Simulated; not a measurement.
# Zr3S2: energy landscapes, part 2 of 3

This session takes Zr3S2 and sets out to disturb the structure and relax it again.

DFT PBE, scalar-relativistic, plane waves, PAW. The steps go on from the part before.

### 6 Relaxing from there

Input file input.yaml:

```yaml
crystal:
  lattice:
    - [2.8125650952, 2.0871104728, 3.3460364557]
    - [-3.1091078827, 1.7687240723, 3.7456352677]
    - [-0.4240021048, -3.0618896508, 3.1645206452]
  atoms:
    - { symbol: Zr, position: [0.1610176053, 0.8365513308, 0.5010345844] }
    - { symbol: Zr, position: [0.5019221747, 0.1649247611, 0.8337777617] }
    - { symbol: Zr, position: [0.8352140962, 0.5065636314, 0.1642564092] }
    - { symbol: S, position: [0.3352942036, 0.3332274769, 0.3362520793] }
    - { symbol: S, position: [0.6665519201, 0.6587327997, 0.6646791655] }
basis:
  ecutwfc: 420
kpoints:
  mp_grid: { grid: [6, 6, 6] }
hamiltonian:
  xc: pbe
scf:
  occupations: { method: gaussian, width: 0.15 }
output:
  forces: true
  stress: true
  eigenvalues: true
relax:
  adjacent_minimum: "off"
  f_tol: 0.01
  max_steps: 80
  cell: { stress_tol: 0.1 }
```

On the command line:

```bash
dft run input.yaml --threads 2 --pin off --max-ram 5120MiB --backend cpu --events-out ev --progress --plain --runs-dir out
```

Standard output:

```text
Warning: RAYON_NUM_THREADS=2 ignored (pool sized by the plan → 2); use --threads N
Engine: dft, x86_64-unknown-linux-gnu
Pseudopotentials: kind: paw
Pseudopotential: Zr, paw, valence charge 12, recommended cutoff 420 eV (normal), Zr.paw
Pseudopotential: S, paw, valence charge 6, recommended cutoff 420 eV (normal), S.paw
Functional definition: PBE
  parameter kappa = 0.804
  parameter beta = 0.06672455060314922
  exchange = pbe_x(kappa = kappa, mu = beta*pi^2/3)
  correlation = pbe_c(beta = beta)
Crystal: 5 atoms, lattice volume = 99.582 Å³
Basis set: ecut = 420 eV, 1949 PW (Γ), exchange–correlation on 72×72×60 points (8 copies of the dense FFT grid, shifted against one another)
Bands: 29, of which v1, the nominal top of the filled ones, is band 24 counted from 1 (23 counted from 0)
Symmetry: 1 space group operations
Space group: P1 (ITA 1), of the structure as read, at distance tolerance 4.6e-5 Å
k-points: 112 of 216 (time reversal used)
Non-local potential: Zr, projectors of the file, l = 0: 3, l = 1: 2, l = 2: 2, l = 3: 2
Non-local potential: S, projectors of the file, l = 0: 2, l = 1: 2, l = 2: 2
PAW form: soft (Blöchl's): semilocal exchange-correlation on the pseudo side does not see the compensation charge
PAW one-centre angular grid: Zr, 590 points (default); XC on 64 Gauss nodes
PAW one-centre angular grid: S, 110 points (default); XC on 64 Gauss nodes
Initial density: superposition of atomic densities (neutral atoms: chi_scale 0, normalization atom), corrected by the library's trained network
Initial wavefunctions: pseudopotential atomic-orbital guess
Functional: x = pbe(κ = 0.804, μ = 0.2195149727645171), c = pbe(β = 0.06672455060314922)
SCF iter   1: F=—  HF=-14359.596320 eV  |F-HF|=—  |Δ(HF+E_count)|=         —  Δρ=6.41e-3  dr2=4.34e-2  ethr=1.77e-3  ⟨swp⟩=4.8  Hψ=13484  notcnv=0
preconditioner: auto → Kerker (q_TF=auto, 2.416 Å⁻¹)  [metal: Δε(μ)=0.009 eV  Ē_g=6.676 eV  σ=0.150 eV  W_gap=0.03  n_scr=22 (ndim 8)  ℏωp=18.2 eV  f_vac=0.000  D(μ)=3.24/eV (n_scr^D=22)]
SCF iter   2: F=—  HF=-14359.589530 eV  |F-HF|=—  |Δ(HF+E_count)|=   6.79e-3  Δρ=3.54e-3  dr2=1.21e-2  ethr=9.05e-5  ⟨swp⟩=1.0  Hψ=4144  notcnv=0
SCF iter   3: F=—  HF=-14359.589426 eV  |F-HF|=—  |Δ(HF+E_count)|=   1.04e-4  Δρ=9.86e-4  dr2=1.65e-3  ethr=2.53e-5  ⟨swp⟩=2.0  Hψ=4334  notcnv=0
SCF iter   4: F=—  HF=-14359.589310 eV  |F-HF|=—  |Δ(HF+E_count)|=   1.16e-4  Δρ=2.84e-4  dr2=1.27e-4  ethr=3.44e-6  ⟨swp⟩=2.1  Hψ=3865  notcnv=0
SCF iter   5: F=—  HF=-14359.589306 eV  |F-HF|=—  |Δ(HF+E_count)|=   4.12e-6  Δρ=8.64e-5  dr2=1.25e-5  ethr=2.64e-7  ⟨swp⟩=2.9  Hψ=5730  notcnv=0
SCF iter   6: F=—  HF=-14359.589368 eV  |F-HF|=—  |Δ(HF+E_count)|=   6.26e-5  Δρ=3.60e-5  dr2=3.06e-6  ethr=2.61e-8  ⟨swp⟩=2.4  Hψ=4835  notcnv=0
SCF iter   7: F=—  HF=-14359.589368 eV  |F-HF|=—  |Δ(HF+E_count)|=   2.77e-7  Δρ=1.07e-5  dr2=1.74e-7  ethr=6.37e-9  ⟨swp⟩=2.0  Hψ=3844  notcnv=0
SCF iter   8: F=-14359.589368 eV  HF=-14359.589368 eV  |F-HF|=1.86e-9  |Δ(HF+E_count)|=   1.05e-8  Δρ=2.37e-6  dr2=8.86e-9  ethr=2.08e-10  ⟨swp⟩=4.1  Hψ=10325  notcnv=0
SCF 1 converged in 8 iterations: F = -14359.589368 eV  dr2 = 8.86e-9
relax step   1: F+E_penalty+E_count = -14359.58936814 eV  Δ(F+E_penalty+E_count) = +0.000e0 eV  max|allowed force component| = 2.710e0 eV/Å  Δτ_max = 0.0000 Å  P = +7.718 GPa  Ω = 99.582 Å³  (8 SCF iters, dr2 threshold 1.00e-7 eV, accepted)
Crystal: 5 atoms, lattice volume = 98.993 Å³
Basis set: ecut = 420 eV, 1919 PW (Γ), exchange–correlation on 72×72×60 points (8 copies of the dense FFT grid, shifted against one another)
Initial density: handed on by an earlier stage of this run
Initial wavefunctions: those handed on with the density
iter 1 solved again at ethr=1.64e-3 eV; its pass at ethr=3.10e-3 eV (dr2=7.88e-1 eV) is discarded
SCF iter   1: F=—  HF=-14360.941501 eV  |F-HF|=—  |Δ(HF+E_count)|=         —  Δρ=2.14e-2  dr2=7.96e-1  ethr=1.64e-3  ⟨swp⟩=1.0  Hψ=19147  notcnv=0
preconditioner: auto → Kerker (q_TF=auto, 2.418 Å⁻¹)  [metal: Δε(μ)=0.020 eV  Ē_g=6.592 eV  σ=0.150 eV  W_gap=0.08  n_scr=20 (ndim 8)  ℏωp=18.3 eV  f_vac=0.000  D(μ)=3.17/eV (n_scr^D=20)]
SCF iter   2: F=—  HF=-14360.801255 eV  |F-HF|=—  |Δ(HF+E_count)|=   1.40e-1  Δρ=1.18e-2  dr2=2.45e-1  ethr=1.64e-3  ⟨swp⟩=1.0  Hψ=3249  notcnv=0
SCF iter   3: F=—  HF=-14360.737131 eV  |F-HF|=—  |Δ(HF+E_count)|=   6.41e-2  Δρ=2.54e-3  dr2=1.74e-2  ethr=5.10e-4  ⟨swp⟩=2.0  Hψ=4445  notcnv=0
SCF iter   4: F=—  HF=-14360.734534 eV  |F-HF|=—  |Δ(HF+E_count)|=   2.60e-3  Δρ=9.10e-4  dr2=8.53e-4  ethr=3.63e-5  ⟨swp⟩=2.0  Hψ=3752  notcnv=0
SCF iter   5: F=—  HF=-14360.734438 eV  |F-HF|=—  |Δ(HF+E_count)|=   9.56e-5  Δρ=1.76e-4  dr2=3.95e-5  ethr=1.78e-6  ⟨swp⟩=2.3  Hψ=4523  notcnv=0
SCF iter   6: F=—  HF=-14360.734411 eV  |F-HF|=—  |Δ(HF+E_count)|=   2.70e-5  Δρ=5.12e-5  dr2=4.05e-6  ethr=8.23e-8  ⟨swp⟩=2.2  Hψ=4340  notcnv=0
SCF iter   7: F=—  HF=-14360.734411 eV  |F-HF|=—  |Δ(HF+E_count)|=   2.11e-7  Δρ=1.64e-5  dr2=5.64e-7  ethr=1.04e-9  ⟨swp⟩=6.4  Hψ=15412  notcnv=0
SCF iter   8: F=-14360.734411 eV  HF=-14360.734411 eV  |F-HF|=1.76e-7  |Δ(HF+E_count)|=   1.64e-9  Δρ=8.99e-6  dr2=2.20e-7  ethr=1.04e-9  ⟨swp⟩=4.1  Hψ=10245  notcnv=0
SCF 2 converged in 8 iterations: F = -14360.734411 eV  dr2 = 2.20e-7
relax step   2: F+E_penalty+E_count = -14360.73441096 eV  Δ(F+E_penalty+E_count) = -1.145e0 eV  max|allowed force component| = 5.177e-1 eV/Å  Δτ_max = 0.1895 Å  P = +3.150 GPa  Ω = 98.993 Å³  energy of the carried Pulay correction = +9.420e-5 eV  (8 SCF iters, dr2 threshold 5.00e-7 eV, accepted)
Crystal: 5 atoms, lattice volume = 98.986 Å³
Basis set: ecut = 420 eV, 1933 PW (Γ), exchange–correlation on 72×72×60 points (8 copies of the dense FFT grid, shifted against one another)
iter 1 solved again at ethr=6.72e-4 eV; its pass at ethr=3.10e-3 eV (dr2=3.22e-1 eV) is discarded
SCF iter   1: F=—  HF=-14361.049755 eV  |F-HF|=—  |Δ(HF+E_count)|=         —  Δρ=1.22e-2  dr2=3.23e-1  ethr=6.72e-4  ⟨swp⟩=1.0  Hψ=19468  notcnv=0
preconditioner: auto → Kerker (q_TF=auto, 2.418 Å⁻¹)  [metal: Δε(μ)=0.010 eV  Ē_g=6.666 eV  σ=0.150 eV  W_gap=0.04  n_scr=20 (ndim 8)  ℏωp=18.3 eV  f_vac=0.000  D(μ)=2.40/eV (n_scr^D=14)]
SCF iter   2: F=—  HF=-14361.002743 eV  |F-HF|=—  |Δ(HF+E_count)|=   4.70e-2  Δρ=6.54e-3  dr2=7.97e-2  ethr=6.72e-4  ⟨swp⟩=2.0  Hψ=3507  notcnv=0
SCF iter   3: F=—  HF=-14360.985020 eV  |F-HF|=—  |Δ(HF+E_count)|=   1.77e-2  Δρ=2.07e-3  dr2=1.16e-2  ethr=1.66e-4  ⟨swp⟩=2.0  Hψ=3692  notcnv=0
SCF iter   4: F=—  HF=-14360.982676 eV  |F-HF|=—  |Δ(HF+E_count)|=   2.34e-3  Δρ=5.49e-4  dr2=3.95e-4  ethr=2.42e-5  ⟨swp⟩=2.0  Hψ=3748  notcnv=0
SCF iter   5: F=—  HF=-14360.982613 eV  |F-HF|=—  |Δ(HF+E_count)|=   6.31e-5  Δρ=1.31e-4  dr2=3.79e-5  ethr=8.24e-7  ⟨swp⟩=2.0  Hψ=4100  notcnv=0
SCF iter   6: F=—  HF=-14360.982610 eV  |F-HF|=—  |Δ(HF+E_count)|=   3.55e-6  Δρ=7.20e-5  dr2=1.37e-5  ethr=7.89e-8  ⟨swp⟩=2.6  Hψ=4426  notcnv=0
SCF iter   7: F=—  HF=-14360.982608 eV  |F-HF|=—  |Δ(HF+E_count)|=   1.83e-6  Δρ=2.06e-5  dr2=7.96e-7  ethr=2.84e-8  ⟨swp⟩=2.0  Hψ=3717  notcnv=0
SCF iter   8: F=-14360.982608 eV  HF=-14360.982608 eV  |F-HF|=1.42e-8  |Δ(HF+E_count)|=   7.61e-8  Δρ=5.10e-6  dr2=3.78e-8  ethr=1.04e-9  ⟨swp⟩=5.5  Hψ=12721  notcnv=0
SCF 3 converged in 8 iterations: F = -14360.982608 eV  dr2 = 3.78e-8
relax step   3: F+E_penalty+E_count = -14360.98260779 eV  Δ(F+E_penalty+E_count) = -2.482e-1 eV  max|allowed force component| = 3.001e-1 eV/Å  Δτ_max = 0.0950 Å  P = +2.743 GPa  Ω = 98.986 Å³  energy of the carried Pulay correction = +9.539e-5 eV  (8 SCF iters, dr2 threshold 5.00e-7 eV, accepted)
[... 13 lines left out ...]
relax step   4: F+E_penalty+E_count = -14361.09790855 eV  Δ(F+E_penalty+E_count) = -1.153e-1 eV  max|allowed force component| = 1.013e-1 eV/Å  Δτ_max = 0.0818 Å  P = -0.070 GPa  Ω = 101.117 Å³  energy of the carried Pulay correction = -2.430e-4 eV  (8 SCF iters, dr2 threshold 5.00e-7 eV, accepted)
[... 10 lines left out ...]
relax step   5: F+E_penalty+E_count = -14361.10199028 eV  Δ(F+E_penalty+E_count) = -4.082e-3 eV  max|allowed force component| = 1.051e-2 eV/Å  Δτ_max = 0.0145 Å  P = +0.007 GPa  Ω = 100.981 Å³  energy of the carried Pulay correction = -2.217e-4 eV  (5 SCF iters, dr2 threshold 5.00e-7 eV, accepted)
[... 9 lines left out ...]
relax step   6: F+E_penalty+E_count = -14361.10202170 eV  Δ(F+E_penalty+E_count) = -3.142e-5 eV  max|allowed force component| = 1.069e-3 eV/Å  Δτ_max = 0.0017 Å  P = -0.004 GPa  Ω = 100.996 Å³  energy of the carried Pulay correction = -2.240e-4 eV  (5 SCF iters, dr2 threshold 6.90e-9 eV, accepted)
[... 11 lines left out ...]
relax step   7: F+E_penalty+E_count = -14361.10664280 eV  Δ(F+E_penalty+E_count) = -4.621e-3 eV  max|allowed force component| = 1.504e-3 eV/Å  Δτ_max = 0.0000 Å  P = +0.040 GPa  Ω = 100.996 Å³  stress off target by 1.49e-1 GPa  SCF on the basis re-selected at this cell (its energy is not comparable with the rows above)  (6 SCF iters)
[... 11 lines left out ...]
relax step   8: F+E_penalty+E_count = -14361.10669931 eV  Δ(F+E_penalty+E_count) = -5.651e-5 eV  max|allowed force component| = 5.264e-4 eV/Å  Δτ_max = 0.0015 Å  P = +0.001 GPa  Ω = 101.028 Å³  energy of the carried Pulay correction = -4.561e-6 eV  (5 SCF iters, dr2 threshold 5.59e-8 eV, accepted)
iter 1 solved again at ethr=3.27e-8 eV; its pass at ethr=3.10e-3 eV (dr2=1.57e-5 eV) is discarded
SCF iter   1: F=—  HF=-14361.106752 eV  |F-HF|=—  |Δ(HF+E_count)|=         —  Δρ=3.17e-6  dr2=8.54e-9  ethr=3.27e-8  ⟨swp⟩=3.4  Hψ=23556  notcnv=0
preconditioner: auto → Kerker (q_TF=auto, 2.410 Å⁻¹)  [metal: Δε(μ)=0.034 eV  Ē_g=6.570 eV  σ=0.150 eV  W_gap=0.13  n_scr=20 (ndim 8)  ℏωp=18.1 eV  f_vac=0.000  D(μ)=2.37/eV (n_scr^D=14)]
SCF iter   2: F=—  HF=-14361.106704 eV  |F-HF|=—  |Δ(HF+E_count)|=   4.83e-5  Δρ=1.77e-6  dr2=2.50e-9  ethr=1.78e-11  ⟨swp⟩=2.1  Hψ=5960  notcnv=0
SCF iter   3: F=—  HF=-14361.106704 eV  |F-HF|=—  |Δ(HF+E_count)|=   1.88e-9  Δρ=6.16e-7  dr2=4.85e-10  ethr=5.21e-12  ⟨swp⟩=2.9  Hψ=4670  notcnv=0
SCF iter   4: F=-14361.106704 eV  HF=-14361.106704 eV  |F-HF|=1.46e-11  |Δ(HF+E_count)|=  9.46e-11  Δρ=2.03e-7  dr2=5.63e-11  ethr=1.00e-12  ⟨swp⟩=4.6  Hψ=11330  notcnv=0
SCF 9 converged in 4 iterations: F = -14361.106704 eV  dr2 = 5.63e-11
relax step   9: F+E_penalty+E_count = -14361.10670409 eV  Δ(F+E_penalty+E_count) = -4.779e-6 eV  max|allowed force component| = 5.251e-4 eV/Å  Δτ_max = 0.0000 Å  P = +0.001 GPa  Ω = 101.028 Å³  stress off target by 7.18e-3 GPa  SCF on the basis re-selected at this cell (its energy is not comparable with the rows above)  (4 SCF iters)
basis re-selected at this cell: Δ(F+E_penalty+E_count) = -4.779e-6 eV, ΔP = -0.000 GPa vs the last step (what re-selecting the basis moved, of the pressure what is left beyond the Pulay correction that the steps carried, after the strain that the cell walked since its last selection, with what the two solves' SCF thresholds leave and, on support functions, any second-order correction that the steps lacked; it is no measure of the basis error at this ecutwfc). This SCF's stress stands 7.18e-3 GPa from its target on what of the cell is left free (relax.cell.stress_tol is 1.00e-1 GPa) and its largest allowed force component is 5.25e-4 eV/Å (relax.f_tol is 1.00e-2 eV/Å): within both
SCF converged after 4 iterations
Free energy (F): -14361.106704 eV
Harris-Foulkes:  -14361.106704 eV  (|F-HF|=1.46e-11)
Internal energy: -14361.080090 eV  (E = F + TS)
E sigma→0 (E₀):  -14361.093397 eV
Entropy (-TS):   -0.026615 eV (-5.323 meV/atom)
Fermi energy:    12.892371 eV
--- Per-component energies (eV) ---
  E_band       = -290.013493
  E_kinetic    = 1220.464509
  E_local      = -2247.319186  (includes V_loc(G=0)·N_el)
  E_nonlocal   = 295.371173
  E_hartree    = 722.514512
  E_xc         = -682.669046
  E_vxc        = -752.609477  (∫ρ·V_xc dr)
  E_paw        = -10062.787235  (= ΣΔE_a)
  E_vpaw       = -250.949571  (= ΣTr[D̂ρ^β])
  E_aug_tail   = 0.000078  (compensation charges beyond the density's cutoff)
  E_ewald      = -3606.654894
  E_smearing   = -0.026615  (= −TS)
  E_closure    = 0.000000  (closes the sum)
  Σ components = -14361.106704   (vs F -14361.106704, Δ=0.00e0)
--- Forces (eV/Å), atoms counted from 1 ---
  atom   1  Zr     0.00047420    -0.00006906     0.00012065
  atom   2  Zr    -0.00033253     0.00035201    -0.00008285
  atom   3  Zr    -0.00023214    -0.00032285     0.00003162
  atom   4  S      0.00005941     0.00005023    -0.00052501
  atom   5  S      0.00003163    -0.00001016     0.00045585
  max |Σ_I F_I| component: 5.75e-7 eV/Å
--- Stress (GPa, compression-positive) ---
       -0.001559      -0.002646       0.002479
       -0.002646      -0.000887      -0.003049
        0.002479      -0.003049       0.004492
  P = ⅓ Tr σ = 0.0007 GPa (0.007 kbar)
--- Band table (eV; the first three rows and the last of 112) ---
  k-point 0: bands = ["-36.2004", "-36.1194", "-36.1193", "-14.3701", "-14.3701", "-14.3652", "-14.3546", "-14.2929", "-14.2928", "-14.2198", "-13.9556", "-13.9555", "-2.1218", "-0.9030", "6.9302", "6.9305", "7.2575", "8.6188", "8.8050", "8.8052", "10.2841", "11.0616", "12.9947", "12.9948", "13.5884", "13.5894", "14.9075", "15.6599", "15.6601"]
  k-point 1: bands = ["-36.1946", "-36.1255", "-36.1190", "-14.4260", "-14.4121", "-14.3838", "-14.3223", "-14.2632", "-14.2232", "-14.1878", "-14.0049", "-13.9660", "-2.0033", "-0.9369", "6.7991", "7.0857", "7.3286", "8.3199", "8.6183", "8.8965", "10.5891", "11.3394", "12.7260", "12.8694", "13.2345", "13.8144", "14.4986", "15.3709", "15.7385"]
  k-point 2: bands = ["-36.1789", "-36.1390", "-36.1210", "-14.4592", "-14.4479", "-14.3865", "-14.2973", "-14.2564", "-14.1657", "-14.1177", "-14.0871", "-13.9965", "-1.7113", "-1.0572", "6.9182", "7.0240", "7.3266", "7.9846", "8.3733", "9.0387", "11.1555", "11.7418", "12.3775", "12.4722", "12.8451", "13.9917", "14.2893", "14.8591", "15.6268"]
  k-point 111: bands = ["-36.1802", "-36.1285", "-36.1284", "-14.6280", "-14.4065", "-14.3329", "-14.3328", "-14.3115", "-14.2174", "-14.2173", "-13.9323", "-13.9322", "-1.0125", "-0.7960", "5.8348", "7.0759", "7.0760", "7.9032", "8.5589", "8.5591", "12.1085", "12.5066", "12.7146", "12.7147", "13.2244", "13.2248", "13.9747", "13.9754", "15.1015"]
--- Relaxed structure (7 steps of the walk, 7 accepted, 2 SCFs on fresh bases) ---
  F+E_penalty+E_count = -14361.10670409 eV   max|allowed force component| = 5.251e-4 eV/Å   (the final SCF, on the basis selected at the relaxed cell)
  cell:  # Å, volume = 101.0279 Å³
    - [2.8942568525618695, 1.6710713356299463, 3.481655463923784]
    - [-2.8941537488994236, 1.6708704265842493, 3.4819774384369335]
    - [-0.00011830268776424901, -3.3419261007765924, 3.481511759337956]
  atoms:
    - { symbol: Zr, position: [0.16184481421953473, 0.8381518178368016, 0.49998287220931237] }
    - { symbol: Zr, position: [0.5000236430047444, 0.16184660450642857, 0.8381542274327267] }
    - { symbol: Zr, position: [0.8381370513983177, 0.49999242204684174, 0.16186525011492758] }
    - { symbol: S, position: [0.33489214097819575, 0.33489987658218434, 0.3348981336922786] }
    - { symbol: S, position: [0.6651023502992073, 0.6651092789277434, 0.6650995166507544] }
```

Run time: 52 s. Hardware: 2 threads of AMD EPYC 9R45 (Zen 5), shared host; peak memory 0.61 GiB.

The steps of the relaxation:

```csv
step,E - E(step 1) (eV/cell),largest force component (eV/Å),pressure (GPa),volume (Å³)
1,0.0000,2.7100,7.72,99.58
2,-1.1450,0.5177,3.15,98.99
3,-1.3932,0.3001,2.74,98.99
4,-1.5085,0.1013,-0.07,101.12
5,-1.5126,0.0105,0.01,100.98
6,-1.5127,0.0011,0.00,101.00
7,-1.5173,0.0015,0.04,101.00
8,-1.5173,0.0005,0.00,101.03
9,-1.5173,0.0005,0.00,101.03
```

Step 1 is the start. Steps 7, 9 each repeat the geometry before them on a plane-wave basis chosen anew, so the energy can jump there without any move.

|  | before | after | change |
| --- | --- | --- | --- |
| a (Å) | 4.844 | 4.826 | -0.4 % |
| b (Å) | 5.179 | 4.826 | -6.8 % |
| c (Å) | 4.424 | 4.826 | +9.1 % |
| α (°) | 70.21 | 73.69 | +5.0 % |
| β (°) | 81.94 | 73.70 | -10.1 % |
| γ (°) | 72.65 | 73.70 | +1.4 % |
| volume (Å³/atom) | 19.92 | 20.21 | +1.5 % |
| shortest distance (Å) | 2.244 | 2.599 | +15.8 % |
| space group (0.01 Å) | P1 | R32 | changed |

### 7 Breaking the symmetry

All atoms moved at random, sigma 0.4 Å a component, cell strained at random, sigma 0.01. Displacements in the unstrained cell, with the mean shift removed:

```tsv
atom	ux (Å)	uy (Å)	uz (Å)
Zr1	0.017	0.409	0.010
Zr2	-0.273	0.354	0.085
Zr3	-0.236	-0.430	-0.016
S4	0.425	0.016	0.175
S5	0.066	-0.349	-0.255
```

Strain (xx, yy, zz, yz, xz, xy; engineering shear): (0.0061, -0.0132, -0.0008, -0.0294, 0.0136, -0.0059).

### 8 The disturbed cell, one point

Input file input.yaml:

```yaml
crystal:
  lattice:
    - [2.9318172055, 1.5897806544, 3.4727765294]
    - [-2.8941348198, 1.606756707, 3.4332765147]
    - [0.0335428857, -3.3502004012, 3.5268276835]
  atoms:
    - { symbol: Zr, position: [0.2068586488, 0.8767589786, 0.419334409] }
    - { symbol: Zr, position: [0.4963136759, 0.2525467573, 0.7754886788] }
    - { symbol: Zr, position: [0.7528771558, 0.4963296251, 0.2462832203] }
    - { symbol: S, position: [0.4265183184, 0.2798093744, 0.3483806175] }
    - { symbol: S, position: [0.6174322012, 0.5945552646, 0.7105130743] }
basis:
  ecutwfc: 420
kpoints:
  mp_grid: { grid: [6, 6, 6] }
hamiltonian:
  xc: pbe
scf:
  occupations: { method: gaussian, width: 0.15 }
output:
  forces: true
  stress: true
  eigenvalues: true
```

On the command line:

```bash
dft run input.yaml --threads 2 --pin off --max-ram 5120MiB --backend cpu --events-out ev --progress --plain --runs-dir out
```

Standard output, cut to the lines that bear on the results:

```text
Warning: RAYON_NUM_THREADS=2 ignored (pool sized by the plan → 2); use --threads N
[...]
[... 4 set-up lines as earlier in the session ...]
[...]
Crystal: 5 atoms, lattice volume = 100.231 Å³
[...]
  atom   2  Zr    10.47576663   -20.65890493   -15.02894861
  atom   3  Zr     3.68494971    13.57238700     7.41053629
  atom   4  S     -3.60951803    -3.07782654   -12.04761566
  atom   5  S     -9.57173284    12.66433865    21.43716494
[...]
--- Stress (GPa, compression-positive) ---
       12.190889     -10.565976     -15.663617
      -10.565976      64.694156      35.551410
      -15.663616      35.551410      82.212132
  P = ⅓ Tr σ = 53.0324 GPa (530.324 kbar)
--- Band table (eV; the first three rows and the last of 112) ---
[...]
```

Run time: 5.2 s. Hardware: 2 threads of AMD EPYC 9R45 (Zen 5), shared host; peak memory 0.57 GiB.

[end of part 2 of 3]
